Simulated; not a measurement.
# B in [He] 2s2 2p1: an all-electron calculation

What are the levels of neutral boron, how large are its shells, and how does its energy divide?

The numbers are computed with a radial shooting solver on a logarithmic mesh, Libxc functionals (non-relativistic Kohn-Sham, SOGGA, spin-polarised, spherical densities, point nucleus; open shells are filled with parallel spins first), except any that are marked as measured or tabulated.

**1. The system**

```
element       : boron (Z = 5)
charge        : 0
electrons     : 5
configuration : [He] 2s2 2p1
```

The outer shells:

B
```
[He] core
2s [↑↓]
2p [↑ ][  ][  ]
```

**2. Self-consistent calculation**

Settings of this run:

```text
Z 5
configuration [He] 2s2 2p1 3s0 3p0
relativity non-relativistic
functional sogga,pbe
spin polarised
nucleus point
```

**Question.** What will this run give?

As calculated:

| quantity | value |
| --- | --- |
| total energy | -24.44326 hartree |
| exchange-correlation share of it | 14.88 % |
| −T/E | 0.9960 |
| highest occupied level | 2p up, -3.904 eV |
| most extended occupied level | 2p up, <r> = 2.26 bohr |
| radius at density 0.001 e/bohr³ | 3.90 bohr |
| maxima of the radial density | 2 |
| ionisation energy, NIST | 8.298 (exp.) eV |

The radial density shows 2 maxima for 2 occupied principal shells. −T/E = 0.9960, near the virial value of 1. Minus the highest eigenvalue, 3.904 eV, is 47 % of the tabulated ionisation energy (8.298 eV); the potential of a semilocal functional falls off too fast, so its top eigenvalue is too shallow. Open shells are spherical and high-spin; term and fine-structure splittings are not resolved.

**Sources of the measured values.**

NIST reports: ionisation energy of B 8.29802 eV.

Timing: the run behind this took 0.08 s of wall time on one thread (processor not recorded).
